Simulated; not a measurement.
**CHFOSSi: reading failed and doubtful runs**

Aim: try 3 inputs for CHFOSSi as typed, read how each ends, and find what has to change.

Method: the settings change from run to run; program: unnamed code, Gaussian basis.

## 1. The geometry

The geometry comes from an earlier relaxation with PBE0-D4 in a triple-zeta def2 set; it is a stationary point.

6 atoms, charge 0, spin multiplicity 1.

Atoms are counted from 1 here; the program's logs count them from 0.

Bond lengths: O1–C2 1.124 Å, C2–Si4 1.999 Å, S3–Si4 1.962 Å, Si4–F5 1.591 Å, Si4–H6 1.476 Å. Angles: O1–C2–Si4 165.2°, C2–Si4–S3 91.1°, C2–Si4–F5 99.4°, C2–Si4–H6 102.1°, S3–Si4–F5 123.9°, S3–Si4–H6 126.6°, F5–Si4–H6 104.8°.

## 2. Attempt 1

in.yaml reads:

```yaml
crystal:
  periodic: [false, false, false]
  atoms:
    - {symbol: O, position_ang: [0.456753, -2.303189, 0.241717]}
    - {symbol: C, position_ang: [0.416952, -1.181156, 0.191220]}
    - {symbol: S, position_ang: [-1.930671, 0.172123, -0.621595]}
    - {symbol: Si, position_ang: [-0.135782, 0.724602, -0.052094]}
    - {symbol: F, position_ang: [1.005415, 1.201625, -1.053087]}
    - {symbol: H, position_ang: [0.229332, 1.321995, 1.247637]}
basis:
  gaussian: {orbitals: "6-31++G**"}
hamiltonian: {xc: {name: wB97M-V}, dispersion: d4}
```

Run with:

```bash
> dft run in.yaml --threads 2 --pin off --events-out ev --progress --plain --max-ram 4352MiB
```

The program printed:

```text
Error: invalid value for `hamiltonian.dispersion`: no damping is tabulated for this functional; type it, or the functional that lends it
```

Wall time 0.05 s (2 threads of Arm Neoverse V1, shared host).

What is wrong: The program refused the input. The dispersion term doesn't go with the functional. To mend it, leave the dispersion key out, since this functional holds its own nonlocal correlation.

## 3. Attempt 2

in.yaml reads:

```yaml
crystal:
  periodic: [false, false, false]
  atoms:
    - {symbol: O, position_ang: [0.877766, -4.345293, 0.463899]}
    - {symbol: C, position_ang: [0.724437, -2.191026, 0.271079]}
    - {symbol: S, position_ang: [-3.586761, 0.363954, -1.156434]}
    - {symbol: Si, position_ang: [-0.237742, 1.464280, -0.047489]}
    - {symbol: F, position_ang: [1.921613, 2.171772, -2.051527]}
    - {symbol: H, position_ang: [0.417017, 2.533103, 2.370379]}
basis:
  gaussian: {orbitals: def2-TZVPP, point_charges: [{charge: -1.00, position_ang: [5.690, -0.862, -0.930]}]}
magnetization: {spin_polarized: true, initial_magnetization: 2}
hamiltonian: {xc: {name: B2GP-PLYP}}
output: {forces: true}
```

Same command.

The program printed:

```text
Functional definition: B2GP-PLYP
  name "B2GP-PLYP"
  cite "Karton, Tarnopolsky, Lamère, Schatz & Martin, J. Phys. Chem. A 112, 12868 (2008) doi:10.1021/jp801805p"
  cite "Becke, Phys. Rev. A 38, 3098 (1988) doi:10.1103/PhysRevA.38.3098"
  cite "Lee, Yang & Parr, Phys. Rev. B 37, 785 (1988) doi:10.1103/PhysRevB.37.785"
  parameter a = 0.65
  parameter c = 0.36
  exchange = (1 - a)*b88_x + a*exact_x
  correlation = (1 - c)*lyp_c + c*(mp2_os + mp2_ss)
1150 factors; integrals over basis functions are off by at most 1.3e-3 eV
mean field evaluation 1: about -24453.9151 eV, gradient 6.7e1 eV
mean field evaluation 2: about -24453.9176 eV, gradient 6.7e1 eV
mean field evaluation 4: about -24393.4218 eV, gradient 1.4e2 eV
mean field evaluation 8: about -24484.6606 eV, gradient 1.9e1 eV
mean field evaluation 16: about -24487.2246 eV, gradient 5.3e0 eV
mean field evaluation 32: about -24491.1726 eV, gradient 6.2e-3 eV
mean field evaluation 64: about -24490.0691 eV, gradient 1.9e-1 eV
mean field evaluation 96: about -24490.3281 eV, gradient 3.8e0 eV
mean field evaluation 128: about -24490.8953 eV, gradient 3.7e-4 eV
Error: SIGTERM received: run cancelled behind 131 evaluations of the mean field
```

Wall time 91 s (2 threads of Arm Neoverse V1, shared host).

What is wrong: The run hit its time limit. The coordinates are in bohr but typed as ångström. The shortest distance is 2.17 Å (O1–C2), against 1.12 Å in the relaxed molecule. It also asks for charge 0 and multiplicity 3, another species or state than the molecule above. To mend it, take the coordinates from the file in ångström, and remove the point charge, and set charge and spin to those of the species named.

## 4. Attempt 3

in.yaml reads:

```yaml
crystal:
  periodic: [false, false, false]
  atoms:
    - {symbol: O, position_ang: [0.456753, -2.303189, 0.241717]}
    - {symbol: C, position_ang: [0.416952, -1.181156, 0.191220]}
    - {symbol: S, position_ang: [-1.930671, 0.172123, -0.621595]}
    - {symbol: Si, position_ang: [-0.135782, 0.724602, -0.052094]}
    - {symbol: F, position_ang: [1.005415, 1.201625, -1.053087]}
    - {symbol: H, position_ang: [0.229332, 1.321995, 1.247637]}
basis:
  gaussian: {orbitals: def2-TZVPD}
total_charge: 4
magnetization: {spin_polarized: true, initial_magnetization: 0}
hamiltonian: {xc: {name: PBEsol}}
accuracy: high
scf: {lower_state_search: off}
output: {forces: true}
```

Same command.

The program printed (excerpt; [...] marks lines left out):

```text
Functional definition: PBEsol
  name "PBEsol"
  cite "Perdew et al., Phys. Rev. Lett. 100, 136406 (2008) doi:10.1103/PhysRevLett.100.136406"
  cite "Perdew, Burke & Ernzerhof, Phys. Rev. Lett. 77, 3865 (1996) doi:10.1103/PhysRevLett.77.3865"
  parent pbesol
[...]
3359 factors; integrals over basis functions are off by at most 3.7e-9 eV
[...]
mean field -24387.77415486 eV, -896.2341695641 hartree, gradient 2.5e-8 eV, S^2 1.265553; 0 other end points of the search recorded, 0 dependent functions left out
[...]
reference -24387.77416074 eV, -896.2341697801 hartree; 25, 25 occupied and 190, 190 virtual orbitals, 3359 factors
Total energy: -24387.77416074 eV, -896.2341697801 hartree
Atom 0 at     0.456753    -2.303189     0.241717 Å, force     0.713434    -1.351326     0.308868 eV/Å
Atom 1 at     0.416952    -1.181156     0.191220 Å, force    -0.418693    -0.470997    -0.152118 eV/Å
Atom 2 at    -1.930671     0.172123    -0.621595 Å, force    -7.687545    -1.977067    -2.280492 eV/Å
Atom 3 at    -0.135782     0.724602    -0.052094 Å, force     5.830627     1.332811    -1.379236 eV/Å
Atom 4 at     1.005415     1.201625    -1.053087 Å, force     0.567283     0.466186    -0.335142 eV/Å
Atom 5 at     0.229332     1.321995     1.247637 Å, force     0.994893     2.000393     3.838120 eV/Å
Dipole moment:    -0.830810     0.412570     0.628221 e Å
Checks for a lower state left out: stability, starts, cluster_reference, orbital_swaps, neighbouring_geometries, increment
```

Wall time 35 s (2 threads of Arm Neoverse V1, shared host); peak memory 0.84 GiB.

What is wrong: It ended without an error, which proves nothing about the input. The charge is far from anything that the molecule holds. It asks for charge +4; the species has 0. Its energy belongs to another ion. Fix: type the charge that the molecule really has.

## 5. Summary

| attempt | level | ended | cause | time |
| --- | --- | --- | --- | --- |
| 1 | wB97M-V/6-31++G** | refused | the dispersion term doesn't go with the functional | 0.05 s |
| 2 | B2GP-PLYP/def2-TZVPP | timeout | the coordinates are in bohr but typed as ångström | 91 s |
| 3 | PBEsol/def2-TZVPD | converged | the charge is far from anything that the molecule holds | 35 s |

In words: 1 refused, 1 timeout, 1 converged. A refusal costs next to no computing time. The dangerous case is the input that converges on a wrong geometry, charge, spin, basis or grid: often only a look at the input shows it.
